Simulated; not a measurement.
# LaBi2ClO4: relaxation and properties, part 2 of 3

This session takes LaBi2ClO4 and sets out to find the equilibrium cell and compute bands, density of states and charges.

DFT r2SCAN+D3(BJ), scalar-relativistic, plane waves, PAW.

## (3) Full relaxation

Input file input.yaml:

```yaml
crystal:
  lattice:
    - [3.988897, 0.0, 0.0]
    - [0.0, 3.988897, 0.0]
    - [0.0, 0.0, 9.333185]
  atoms:
    - { symbol: La, position: [0.0, 0.0, 0.0] }
    - { symbol: Bi, position: [0.5, 0.5, 0.278377] }
    - { symbol: Bi, position: [0.5, 0.5, 0.721623] }
    - { symbol: Cl, position: [0.0, 0.0, 0.5] }
    - { symbol: O, position: [0.0, 0.5, 0.161656] }
    - { symbol: O, position: [0.0, 0.5, 0.838344] }
    - { symbol: O, position: [0.5, 0.0, 0.161656] }
    - { symbol: O, position: [0.5, 0.0, 0.838344] }
basis:
  ecutwfc: 500
kpoints:
  mp_grid: { grid: [8, 8, 4] }
hamiltonian:
  xc: r2scan
  dispersion: d3bj
scf:
  occupations: { method: gaussian, width: 0.02 }
output:
  forces: true
  stress: true
  eigenvalues: true
relax:
  adjacent_minimum: "off"
  f_tol: 0.005
  max_steps: 80
  cell: { stress_tol: 0.05 }
```

The run is started by

```bash
> dft run input.yaml --threads 4 --pin off --max-ram 10240MiB --backend cpu --events-out ev --progress --plain --runs-dir out
```

The log of the run:

```text
Warning: the engine holds no damping parameters fitted to this dispersion correction and functional, so the run takes those fitted to r2scan beside the three-body term, which d3bj leaves out (hamiltonian.dispersion, under Limitations)
Warning: RAYON_NUM_THREADS=4 ignored (pool sized by the plan → 4); use --threads N
Engine: dft, x86_64-unknown-linux-gnu
Pseudopotentials: kind: paw
Pseudopotential: La, paw, valence charge 11, recommended cutoff 500 eV (meta_gga), La.paw
Pseudopotential: Bi, paw, valence charge 15, recommended cutoff 500 eV (meta_gga), Bi.paw
Pseudopotential: Cl, paw, valence charge 7, recommended cutoff 500 eV (meta_gga), Cl.paw
Pseudopotential: O, paw, valence charge 6, recommended cutoff 500 eV (meta_gga), O.paw
Functional definition: r2SCAN
  parameter k0 = 0.174
  parameter k1 = 0.065
  parameter a1 = 4.9479
  exchange = r2scan_x(k0 = k0, k1 = k1, a1 = a1)
  correlation = r2scan_c
Crystal: 8 atoms, lattice volume = 148.503 Å³
Basis set: ecut = 500 eV, 3795 PW (Γ), exchange–correlation on 120×120×288 points (64 copies of the dense FFT grid, shifted against one another)
Bands: 44, of which v1, the nominal top of the filled ones, is band 36 counted from 1 (35 counted from 0)
Symmetry: 16 space group operations
Space group: P4/mmm (ITA 123), of the structure as read, at distance tolerance 5.3e-5 Å
k-points: 45 of 256
Non-local potential: La, projectors of the file, l = 0: 3, l = 1: 2, l = 2: 2, l = 3: 3
Non-local potential: Bi, projectors of the file, l = 0: 2, l = 1: 2, l = 2: 2, l = 3: 2
Non-local potential: Cl, projectors of the file, l = 0: 2, l = 1: 2, l = 2: 2
Non-local potential: O, projectors of the file, l = 0: 2, l = 1: 2, l = 2: 1
PAW form: soft (Blöchl's): semilocal exchange-correlation on the pseudo side does not see the compensation charge
PAW frozen core: La, regenerated for the run's functional (the file was generated under x = pbe(κ = 0.804, μ = 0.2195149727645171), c = pbe(β = 0.06672455060314922))
PAW frozen core: Bi, regenerated for the run's functional (the file was generated under x = pbe(κ = 0.804, μ = 0.2195149727645171), c = pbe(β = 0.06672455060314922))
PAW frozen core: Cl, regenerated for the run's functional (the file was generated under x = pbe(κ = 0.804, μ = 0.2195149727645171), c = pbe(β = 0.06672455060314922))
PAW frozen core: O, regenerated for the run's functional (the file was generated under x = pbe(κ = 0.804, μ = 0.2195149727645171), c = pbe(β = 0.06672455060314922))
PAW one-centre angular grid: La, 974 points (default); XC on 160 Gauss nodes
PAW one-centre angular grid: Bi, 590 points (default); XC on 160 Gauss nodes
PAW one-centre angular grid: Cl, 302 points (default); XC on 160 Gauss nodes
PAW one-centre angular grid: O, 302 points (default); XC on 160 Gauss nodes
Initial density: superposition of atomic densities (neutral atoms: chi_scale 0, normalization atom), corrected by the library's trained network
Initial wavefunctions: pseudopotential atomic-orbital guess
Functional: x = r2scan, c = r2scan; τ floored in thin density (d = 2e-4 eV/Å³)
SCF iter   1: F=—  HF=-34452.412363 eV  |F-HF|=—  |Δ(HF+E_count)|=         —  Δρ=8.98e-3  dr2=1.40e-1  dr2_τ=2.43e-1  ethr=1.77e-3  ⟨swp⟩=6.3  Hψ=8366  notcnv=0
preconditioner: auto → Resta (q_TF=auto, 2.418 Å⁻¹)  ε∞=3.3  [insulator: Δε(μ)=1.806 eV  Ē_g=16.822 eV  σ=0.020 eV  W_gap=1.00  n_scr=38 (ndim 8)  ℏωp=25.5 eV  f_vac=0.018  D(μ)=0.00/eV (n_scr^D=0)  ε∞_Penn≈3.3]
SCF iter   2: F=—  HF=-34452.557936 eV  |F-HF|=—  |Δ(HF+E_count)|=   1.46e-1  Δρ=4.71e-3  dr2=1.64e-2  dr2_τ=4.40e-3  ethr=1.94e-4  ⟨swp⟩=3.0  Hψ=4339  notcnv=0  defer=139
SCF iter   3: F=—  HF=-34452.557243 eV  |F-HF|=—  |Δ(HF+E_count)|=   6.92e-4  Δρ=1.89e-3  dr2=4.05e-3  dr2_τ=3.11e-4  ethr=2.28e-5  ⟨swp⟩=3.5  Hψ=3163  notcnv=0  defer=139
SCF iter   4: F=—  HF=-34452.557164 eV  |F-HF|=—  |Δ(HF+E_count)|=   7.93e-5  Δρ=4.69e-4  dr2=2.35e-4  dr2_τ=2.60e-5  ethr=5.62e-6  ⟨swp⟩=2.8  Hψ=3224  notcnv=0  defer=139
SCF iter   5: F=—  HF=-34452.557177 eV  |F-HF|=—  |Δ(HF+E_count)|=   1.26e-5  Δρ=9.92e-5  dr2=1.48e-5  dr2_τ=9.13e-7  ethr=3.26e-7  ⟨swp⟩=2.0  Hψ=3425  notcnv=0  defer=139
SCF iter   6: F=—  HF=-34452.557178 eV  |F-HF|=—  |Δ(HF+E_count)|=   1.50e-6  Δρ=1.87e-5  dr2=4.75e-7  dr2_τ=5.61e-8  ethr=2.05e-8  ⟨swp⟩=2.1  Hψ=3297  notcnv=0  defer=138
SCF iter   7: F=-34452.557178 eV  HF=-34452.557178 eV  |F-HF|=1.45e-8  |Δ(HF+E_count)|=   1.51e-8  Δρ=5.80e-6  dr2=5.93e-8  dr2_τ=4.34e-9  ethr=1.39e-10  ⟨swp⟩=11.9  Hψ=10996  notcnv=0
SCF 1 converged in 7 iterations: F = -34452.557178 eV  dr2 = 5.93e-8
relax step   1: F+E_penalty+E_count = -34452.55717834 eV  Δ(F+E_penalty+E_count) = +0.000e0 eV  max|allowed force component| = 4.456e-1 eV/Å  Δτ_max = 0.0000 Å  P = -3.783 GPa  Ω = 148.503 Å³  (7 SCF iters, dr2 threshold 1.00e-7 eV, accepted)
Crystal: 8 atoms, lattice volume = 138.813 Å³
Basis set: ecut = 500 eV, 3497 PW (Γ), exchange–correlation on 120×120×288 points (64 copies of the dense FFT grid, shifted against one another)
Initial density: handed on by an earlier stage of this run
Initial wavefunctions: those handed on with the density
iter 1 solved again at ethr=1.84e-4 eV; its pass at ethr=3.10e-3 eV (dr2=1.33e-1 eV) is discarded
SCF iter   1: F=—  HF=-34452.609156 eV  |F-HF|=—  |Δ(HF+E_count)|=         —  Δρ=9.33e-3  dr2=1.33e-1  dr2_τ=9.87e-1  ethr=1.84e-4  ⟨swp⟩=2.8  Hψ=11605  notcnv=0  defer=2
preconditioner: auto → Resta (q_TF=auto, 2.446 Å⁻¹)  ε∞=3.5  [insulator: Δε(μ)=1.745 eV  Ē_g=16.844 eV  σ=0.020 eV  W_gap=1.00  n_scr=38 (ndim 8)  ℏωp=26.4 eV  f_vac=0.010  D(μ)=0.00/eV (n_scr^D=0)  ε∞_Penn≈3.5]
SCF iter   2: F=—  HF=-34452.641246 eV  |F-HF|=—  |Δ(HF+E_count)|=   3.21e-2  Δρ=4.22e-3  dr2=1.93e-2  dr2_τ=2.85e-3  ethr=1.84e-4  ⟨swp⟩=4.1  Hψ=4058  notcnv=0  defer=6
SCF iter   3: F=—  HF=-34452.640724 eV  |F-HF|=—  |Δ(HF+E_count)|=   5.22e-4  Δρ=1.92e-3  dr2=4.69e-3  dr2_τ=3.60e-4  ethr=2.68e-5  ⟨swp⟩=3.8  Hψ=4061  notcnv=0  defer=140
SCF iter   4: F=—  HF=-34452.640943 eV  |F-HF|=—  |Δ(HF+E_count)|=   2.19e-4  Δρ=5.97e-4  dr2=4.95e-4  dr2_τ=4.82e-5  ethr=6.52e-6  ⟨swp⟩=2.8  Hψ=3409  notcnv=0  defer=140
SCF iter   5: F=—  HF=-34452.640993 eV  |F-HF|=—  |Δ(HF+E_count)|=   4.94e-5  Δρ=1.52e-4  dr2=3.36e-5  dr2_τ=2.81e-6  ethr=6.87e-7  ⟨swp⟩=2.1  Hψ=3447  notcnv=0  defer=140
SCF iter   6: F=—  HF=-34452.640999 eV  |F-HF|=—  |Δ(HF+E_count)|=   6.00e-6  Δρ=4.24e-5  dr2=2.62e-6  dr2_τ=1.53e-7  ethr=4.66e-8  ⟨swp⟩=2.0  Hψ=3323  notcnv=0  defer=140
SCF iter   7: F=-34452.641001 eV  HF=-34452.641000 eV  |F-HF|=7.03e-8  |Δ(HF+E_count)|=   1.78e-6  Δρ=1.23e-5  dr2=1.72e-7  dr2_τ=1.49e-8  ethr=1.11e-9  ⟨swp⟩=11.4  Hψ=10942  notcnv=0
SCF 2 converged in 7 iterations: F = -34452.641001 eV  dr2 = 1.72e-7
relax step   2: F+E_penalty+E_count = -34452.64100056 eV  Δ(F+E_penalty+E_count) = -8.382e-2 eV  max|allowed force component| = 3.090e-1 eV/Å  Δτ_max = 0.0653 Å  P = +1.847 GPa  Ω = 138.813 Å³  energy of the carried Pulay correction = +3.532e-3 eV  (7 SCF iters, dr2 threshold 8.00e-7 eV, accepted)
Crystal: 8 atoms, lattice volume = 140.742 Å³
Basis set: ecut = 500 eV, 3521 PW (Γ), exchange–correlation on 120×120×288 points (64 copies of the dense FFT grid, shifted against one another)
iter 1 solved again at ethr=5.79e-6 eV; its pass at ethr=3.10e-3 eV (dr2=4.17e-3 eV) is discarded
SCF iter   1: F=—  HF=-34452.640512 eV  |F-HF|=—  |Δ(HF+E_count)|=         —  Δρ=1.82e-3  dr2=4.24e-3  dr2_τ=1.72e-2  ethr=5.79e-6  ⟨swp⟩=2.8  Hψ=12695  notcnv=0
preconditioner: auto → Resta (q_TF=auto, 2.440 Å⁻¹)  ε∞=3.4  [insulator: Δε(μ)=1.638 eV  Ē_g=16.829 eV  σ=0.020 eV  W_gap=1.00  n_scr=38 (ndim 8)  ℏωp=26.2 eV  f_vac=0.016  D(μ)=0.00/eV (n_scr^D=0)  ε∞_Penn≈3.4]
SCF iter   2: F=—  HF=-34452.658370 eV  |F-HF|=—  |Δ(HF+E_count)|=   1.79e-2  Δρ=8.23e-4  dr2=1.07e-3  dr2_τ=4.97e-5  ethr=5.79e-6  ⟨swp⟩=3.0  Hψ=4103  notcnv=0
SCF iter   3: F=—  HF=-34452.658342 eV  |F-HF|=—  |Δ(HF+E_count)|=   2.84e-5  Δρ=2.49e-4  dr2=9.27e-5  dr2_τ=7.35e-6  ethr=1.49e-6  ⟨swp⟩=3.4  Hψ=3890  notcnv=0
SCF iter   4: F=—  HF=-34452.658389 eV  |F-HF|=—  |Δ(HF+E_count)|=   4.71e-5  Δρ=8.80e-5  dr2=1.25e-5  dr2_τ=9.26e-7  ethr=1.29e-7  ⟨swp⟩=2.0  Hψ=3147  notcnv=0
SCF iter   5: F=—  HF=-34452.658391 eV  |F-HF|=—  |Δ(HF+E_count)|=   2.00e-6  Δρ=6.01e-5  dr2=4.57e-6  dr2_τ=4.26e-7  ethr=1.73e-8  ⟨swp⟩=2.0  Hψ=3389  notcnv=0
SCF iter   6: F=-34452.658391 eV  HF=-34452.658390 eV  |F-HF|=5.50e-8  |Δ(HF+E_count)|=   5.46e-7  Δρ=1.06e-5  dr2=1.33e-7  dr2_τ=7.76e-9  ethr=1.11e-9  ⟨swp⟩=5.1  Hψ=9465  notcnv=0
SCF 3 converged in 6 iterations: F = -34452.658391 eV  dr2 = 1.33e-7
relax step   3: F+E_penalty+E_count = -34452.65839050 eV  Δ(F+E_penalty+E_count) = -1.739e-2 eV  max|allowed force component| = 2.637e-2 eV/Å  Δτ_max = 0.0049 Å  P = -0.131 GPa  Ω = 140.742 Å³  energy of the carried Pulay correction = +2.810e-3 eV  (6 SCF iters, dr2 threshold 8.00e-7 eV, accepted)
Crystal: 8 atoms, lattice volume = 140.597 Å³
Basis set: ecut = 500 eV, 3505 PW (Γ), exchange–correlation on 120×120×288 points (64 copies of the dense FFT grid, shifted against one another)
iter 1 solved again at ethr=2.86e-7 eV; its pass at ethr=3.10e-3 eV (dr2=2.06e-4 eV) is discarded
SCF iter   1: F=—  HF=-34452.658293 eV  |F-HF|=—  |Δ(HF+E_count)|=         —  Δρ=4.00e-4  dr2=1.83e-4  dr2_τ=9.92e-4  ethr=2.86e-7  ⟨swp⟩=3.4  Hψ=11597  notcnv=0
preconditioner: auto → Resta (q_TF=auto, 2.440 Å⁻¹)  ε∞=3.4  [insulator: Δε(μ)=1.673 eV  Ē_g=16.836 eV  σ=0.020 eV  W_gap=1.00  n_scr=38 (ndim 8)  ℏωp=26.2 eV  f_vac=0.015  D(μ)=0.00/eV (n_scr^D=0)  ε∞_Penn≈3.4]
SCF iter   2: F=—  HF=-34452.658778 eV  |F-HF|=—  |Δ(HF+E_count)|=   4.85e-4  Δρ=1.78e-4  dr2=3.59e-5  dr2_τ=1.46e-6  ethr=2.54e-7  ⟨swp⟩=2.0  Hψ=3676  notcnv=0
SCF iter   3: F=—  HF=-34452.658768 eV  |F-HF|=—  |Δ(HF+E_count)|=   1.01e-5  Δρ=6.50e-5  dr2=5.59e-6  dr2_τ=3.60e-7  ethr=4.99e-8  ⟨swp⟩=2.2  Hψ=3101  notcnv=0
SCF iter   4: F=—  HF=-34452.658769 eV  |F-HF|=—  |Δ(HF+E_count)|=   1.40e-6  Δρ=2.78e-5  dr2=9.91e-7  dr2_τ=1.33e-7  ethr=7.76e-9  ⟨swp⟩=2.0  Hψ=3526  notcnv=0
SCF iter   5: F=—  HF=-34452.658769 eV  |F-HF|=—  |Δ(HF+E_count)|=   8.64e-8  Δρ=1.18e-5  dr2=1.62e-7  dr2_τ=2.16e-8  ethr=1.38e-9  ⟨swp⟩=2.0  Hψ=3125  notcnv=0
SCF iter   6: F=-34452.658769 eV  HF=-34452.658769 eV  |F-HF|=2.77e-9  |Δ(HF+E_count)|=   9.15e-9  Δρ=2.58e-6  dr2=8.06e-9  dr2_τ=6.81e-10  ethr=2.03e-10  ⟨swp⟩=7.0  Hψ=8225  notcnv=0
SCF 4 converged in 6 iterations: F = -34452.658769 eV  dr2 = 8.06e-9
relax step   4: F+E_penalty+E_count = -34452.65876949 eV  Δ(F+E_penalty+E_count) = -3.790e-4 eV  max|allowed force component| = 3.467e-2 eV/Å  Δτ_max = 0.0021 Å  P = -0.033 GPa  Ω = 140.597 Å³  energy of the carried Pulay correction = +2.864e-3 eV  (6 SCF iters, dr2 threshold 1.46e-7 eV, accepted)
Crystal: 8 atoms, lattice volume = 140.596 Å³
iter 1 solved again at ethr=4.39e-8 eV; its pass at ethr=3.10e-3 eV (dr2=3.16e-5 eV) is discarded
SCF iter   1: F=—  HF=-34452.658742 eV  |F-HF|=—  |Δ(HF+E_count)|=         —  Δρ=1.72e-4  dr2=3.02e-5  dr2_τ=1.54e-4  ethr=4.39e-8  ⟨swp⟩=2.9  Hψ=10348  notcnv=0
preconditioner: auto → Resta (q_TF=auto, 2.440 Å⁻¹)  ε∞=3.4  [insulator: Δε(μ)=1.657 eV  Ē_g=16.839 eV  σ=0.020 eV  W_gap=1.00  n_scr=38 (ndim 8)  ℏωp=26.2 eV  f_vac=0.015  D(μ)=0.00/eV (n_scr^D=0)  ε∞_Penn≈3.4]
SCF iter   2: F=—  HF=-34452.658846 eV  |F-HF|=—  |Δ(HF+E_count)|=   1.04e-4  Δρ=6.73e-5  dr2=4.39e-6  dr2_τ=2.29e-7  ethr=4.19e-8  ⟨swp⟩=2.4  Hψ=3542  notcnv=0
SCF iter   3: F=—  HF=-34452.658846 eV  |F-HF|=—  |Δ(HF+E_count)|=   3.37e-7  Δρ=3.53e-5  dr2=1.08e-6  dr2_τ=7.75e-8  ethr=6.10e-9  ⟨swp⟩=2.4  Hψ=3291  notcnv=0
SCF iter   4: F=-34452.658847 eV  HF=-34452.658847 eV  |F-HF|=1.07e-8  |Δ(HF+E_count)|=   4.25e-7  Δρ=5.22e-6  dr2=3.84e-8  dr2_τ=4.29e-9  ethr=1.04e-10  ⟨swp⟩=5.2  Hψ=10902  notcnv=0
SCF 5 converged in 4 iterations: F = -34452.658847 eV  dr2 = 3.84e-8
relax step   5: F+E_penalty+E_count = -34452.65884677 eV  Δ(F+E_penalty+E_count) = -7.727e-5 eV  max|allowed force component| = 1.848e-3 eV/Å  Δτ_max = 0.0015 Å  P = +0.007 GPa  Ω = 140.596 Å³  energy of the carried Pulay correction = +2.865e-3 eV  (4 SCF iters, dr2 threshold 7.51e-8 eV, accepted)
Initial wavefunctions: pseudopotential atomic-orbital guess (no wavefunctions were taken with the density)
iter 1 solved again at ethr=3.00e-8 eV; its pass at ethr=3.10e-3 eV (dr2=2.16e-5 eV) is discarded
SCF iter   1: F=—  HF=-34452.655780 eV  |F-HF|=—  |Δ(HF+E_count)|=         —  Δρ=1.40e-4  dr2=2.70e-6  dr2_τ=1.27e-5  ethr=3.00e-8  ⟨swp⟩=4.0  Hψ=16046  notcnv=0
preconditioner: auto → Resta (q_TF=auto, 2.440 Å⁻¹)  ε∞=3.4  [insulator: Δε(μ)=1.661 eV  Ē_g=16.839 eV  σ=0.020 eV  W_gap=1.00  n_scr=38 (ndim 8)  ℏωp=26.2 eV  f_vac=0.016  D(μ)=0.00/eV (n_scr^D=0)  ε∞_Penn≈3.4]
SCF iter   2: F=—  HF=-34452.655782 eV  |F-HF|=—  |Δ(HF+E_count)|=   1.35e-6  Δρ=7.29e-5  dr2=8.04e-7  dr2_τ=9.29e-7  ethr=3.75e-9  ⟨swp⟩=2.2  Hψ=3098  notcnv=0
SCF iter   3: F=—  HF=-34452.655784 eV  |F-HF|=—  |Δ(HF+E_count)|=   2.10e-6  Δρ=1.74e-5  dr2=3.46e-7  dr2_τ=5.29e-8  ethr=1.12e-9  ⟨swp⟩=2.0  Hψ=3193  notcnv=0
SCF iter   4: F=—  HF=-34452.655784 eV  |F-HF|=—  |Δ(HF+E_count)|=   6.05e-8  Δρ=2.59e-6  dr2=6.72e-9  dr2_τ=1.03e-9  ethr=4.80e-10  ⟨swp⟩=2.0  Hψ=2651  notcnv=0
SCF iter   5: F=—  HF=-34452.655784 eV  |F-HF|=—  |Δ(HF+E_count)|=   2.92e-9  Δρ=5.67e-7  dr2=3.14e-10  dr2_τ=4.96e-11  ethr=9.33e-12  ⟨swp⟩=2.0  Hψ=3600  notcnv=0
SCF iter   6: F=-34452.655784 eV  HF=-34452.655784 eV  |F-HF|=3.64e-11  |Δ(HF+E_count)|=  2.18e-11  Δρ=9.29e-8  dr2=1.70e-11  dr2_τ=9.30e-13  ethr=1.00e-12  ⟨swp⟩=5.1  Hψ=8446  notcnv=0
SCF 6 converged in 6 iterations: F = -34452.655784 eV  dr2 = 1.70e-11
relax step   6: F+E_penalty+E_count = -34452.65578383 eV  Δ(F+E_penalty+E_count) = +3.063e-3 eV  max|allowed force component| = 1.877e-3 eV/Å  Δτ_max = 0.0000 Å  P = +0.018 GPa  Ω = 140.596 Å³  stress off target by 2.19e-2 GPa  SCF on the basis re-selected at this cell (its energy is not comparable with the rows above)  (6 SCF iters)
basis re-selected at this cell: Δ(F+E_penalty+E_count) = +3.063e-3 eV, ΔP = +0.011 GPa vs the last step (what re-selecting the basis moved, of the pressure what is left beyond the Pulay correction that the steps carried, after the strain that the cell walked since its last selection, with what the two solves' SCF thresholds leave and, on support functions, any second-order correction that the steps lacked; it is no measure of the basis error at this ecutwfc). This SCF's stress stands 2.19e-2 GPa from its target on what of the cell is left free (relax.cell.stress_tol is 5.00e-2 GPa) and its largest allowed force component is 1.88e-3 eV/Å (relax.f_tol is 5.00e-3 eV/Å): within both
SCF converged after 6 iterations
Free energy (F): -34452.655784 eV
Harris-Foulkes:  -34452.655784 eV  (|F-HF|=3.64e-11)
Internal energy: -34452.655784 eV  (E = F + TS)
E sigma→0 (E₀):  -34452.655784 eV
Fermi energy:    9.155272 eV
--- Per-component energies (eV) ---
  E_band       = -254.646889
  E_kinetic    = 1661.421255
  E_local      = -5263.977297  (includes V_loc(G=0)·N_el)
  E_nonlocal   = 1445.955430
  E_hartree    = 1837.277509
  E_xc         = -814.789428
  E_vxc        = -1033.909077  (∫ρ·V_xc dr)
  E_paw        = -28124.205835  (= ΣΔE_a)
  E_vpaw       = -802.027160  (= ΣTr[D̂ρ^β])
  E_aug_tail   = 0.003836  (compensation charges beyond the density's cutoff)
  E_vtau       = 63.330995  (kinetic-family band-sum trace: ∫τ·v_τ [+ j·A + Jᵃ·Aᵃ] dr)
  E_ewald      = -5194.884508
  E_disp       = -1.012184  (pairwise vdW)
  E_core_change = 1.555436  (= ΣΔE_core)
  E_smearing   = -0.000000  (= −TS)
  E_closure    = 0.000000  (closes the sum)
  Σ components = -34452.655784   (vs F -34452.655784, Δ=0.00e0)
--- Forces (eV/Å), atoms counted from 1 ---
  atom   1  La     0.00000000     0.00000000     0.00000000
  atom   2  Bi     0.00000000     0.00000000     0.00123325
  atom   3  Bi     0.00000000     0.00000000    -0.00123325
  atom   4  Cl     0.00000000    -0.00000000     0.00000000
  atom   5  O      0.00000000     0.00000000     0.00187717
  atom   6  O      0.00000000     0.00000000    -0.00187717
  atom   7  O      0.00000000     0.00000000     0.00187717
  atom   8  O      0.00000000     0.00000000    -0.00187717
  max |Σ_I F_I| component: 1.37e-17 eV/Å
--- Stress (GPa, compression-positive) ---
        0.016393       0.000000       0.000000
        0.000000       0.016393       0.000000
        0.000000       0.000000       0.021935
  P = ⅓ Tr σ = 0.0182 GPa (0.182 kbar)
--- Band table (eV; the first three rows and the last of 45) ---
  k-point 0: bands = ["-22.0450", "-14.3138", "-14.3105", "-14.1637", "-14.1405", "-14.1308", "-14.1308", "-14.1238", "-14.1238", "-14.0248", "-14.0243", "-10.7314", "-10.1221", "-8.3529", "-8.1780", "-5.9006", "-5.3395", "-5.3395", "-4.4300", "0.2792", "0.5361", "4.1818", "4.1818", "4.6590", "4.6590", "5.8905", "6.3212", "6.7361", "6.8798", "6.8798", "7.2073", "7.2073", "7.2266", "7.8245", "7.8245", "7.9377", "9.9856", "12.6152", "14.4105", "14.4105", "14.4258", "14.4648", "14.7484", "14.7484"]
  k-point 1: bands = ["-22.0450", "-14.3135", "-14.3108", "-14.1638", "-14.1404", "-14.1305", "-14.1305", "-14.1241", "-14.1241", "-14.0248", "-14.0243", "-10.7360", "-10.1154", "-8.3529", "-8.1780", "-5.9139", "-5.3395", "-5.3395", "-4.4146", "0.2516", "0.5565", "4.1506", "4.1506", "4.7043", "4.7043", "5.8926", "6.3725", "6.7358", "6.8593", "6.8593", "7.2137", "7.2137", "7.2226", "7.8181", "7.8181", "7.8263", "10.1700", "12.3251", "14.3839", "14.3839", "14.4648", "14.5188", "14.7693", "14.7824"]
  k-point 2: bands = ["-22.0450", "-14.3131", "-14.3112", "-14.1639", "-14.1402", "-14.1301", "-14.1301", "-14.1245", "-14.1245", "-14.0248", "-14.0243", "-10.7406", "-10.1087", "-8.3529", "-8.1781", "-5.9270", "-5.3394", "-5.3394", "-4.3995", "0.2272", "0.5738", "4.1235", "4.1235", "4.7458", "4.7458", "5.8947", "6.4258", "6.7418", "6.8388", "6.8388", "7.2186", "7.2197", "7.2197", "7.7124", "7.8118", "7.8118", "10.3859", "12.0211", "14.3655", "14.3655", "14.4648", "14.5971", "14.7682", "14.7889"]
  k-point 44: bands = ["-21.8968", "-14.2521", "-14.2521", "-14.2488", "-14.2488", "-14.1188", "-14.0947", "-14.0579", "-14.0543", "-14.0456", "-14.0453", "-9.7162", "-9.7162", "-9.0235", "-9.0235", "-5.5836", "-5.4724", "-4.6519", "-4.6519", "-1.9184", "-1.8687", "4.9493", "4.9493", "5.0773", "5.5790", "5.9760", "6.0342", "6.0342", "6.6034", "6.6034", "6.7488", "6.7994", "7.6124", "7.6928", "7.8483", "8.0498", "13.1369", "13.1369", "13.2657", "13.9195", "14.0970", "14.0970", "14.4412", "14.4412"]
--- Relaxed structure (5 steps of the walk, 5 accepted, 1 SCFs on fresh bases) ---
  F+E_penalty+E_count = -34452.65578383 eV   max|allowed force component| = 1.877e-3 eV/Å   (the final SCF, on the basis selected at the relaxed cell)
  cell:  # Å, volume = 140.5959 Å³
    - [3.9398883261756095, 7.253564422539737e-34, 0.0]
    - [7.253564422539737e-34, 3.9398883261756095, 0.0]
    - [0.0, 0.0, 9.057426828685244]
  atoms:
    - { symbol: La, position: [9.812050776186721e-35, -1.2023416376394109e-35, 0.0] }
    - { symbol: Bi, position: [0.5, 0.5, 0.2855848617420169] }
    - { symbol: Bi, position: [0.5, 0.5, 0.7144151382579832] }
    - { symbol: Cl, position: [-2.1453546867683604e-35, 2.6875871900175067e-36, 0.5] }
    - { symbol: O, position: [1.9284616854687017e-35, 0.5, 0.16764204136824565] }
    - { symbol: O, position: [1.02316915830491e-35, 0.5, 0.8323579586317545] }
    - { symbol: O, position: [0.5, 1.249492290095858e-35, 0.16764204136824565] }
    - { symbol: O, position: [0.5, 1.324933334026174e-35, 0.8323579586317545] }
```

It took 2.2 min on 4 threads of Intel Xeon at 2.50GHz (Skylake/Cascade Lake), shared host; peak memory 0.99 GiB.

The steps of the relaxation:

```csv
step,E - E(step 1) (eV/cell),largest force component (eV/Å),pressure (GPa),volume (Å³)
1,0.0000,0.4456,-3.78,148.50
2,-0.0838,0.3090,1.85,138.81
3,-0.1012,0.0264,-0.13,140.74
4,-0.1016,0.0347,-0.03,140.60
5,-0.1017,0.0018,0.01,140.60
6,-0.0986,0.0019,0.02,140.60
```

Step 1 is the start. Step 6 repeats the geometry before it on a plane-wave basis chosen anew for that cell, so its energy need not be comparable with the rows above.

|  | before | after | change |
| --- | --- | --- | --- |
| a (Å) | 3.989 | 3.940 | -1.2 % |
| b (Å) | 3.989 | 3.940 | -1.2 % |
| c (Å) | 9.333 | 9.057 | -3.0 % |
| volume (Å³/atom) | 18.56 | 17.57 | -5.3 % |
| shortest distance (Å) | 2.273 | 2.241 | -1.4 % |
| space group (0.01 Å) | P4/mmm | P4/mmm | same |

Forces and stress were held to the start's 16 operations: a distortion of lower symmetry was not tested.

[end of part 2 of 3]
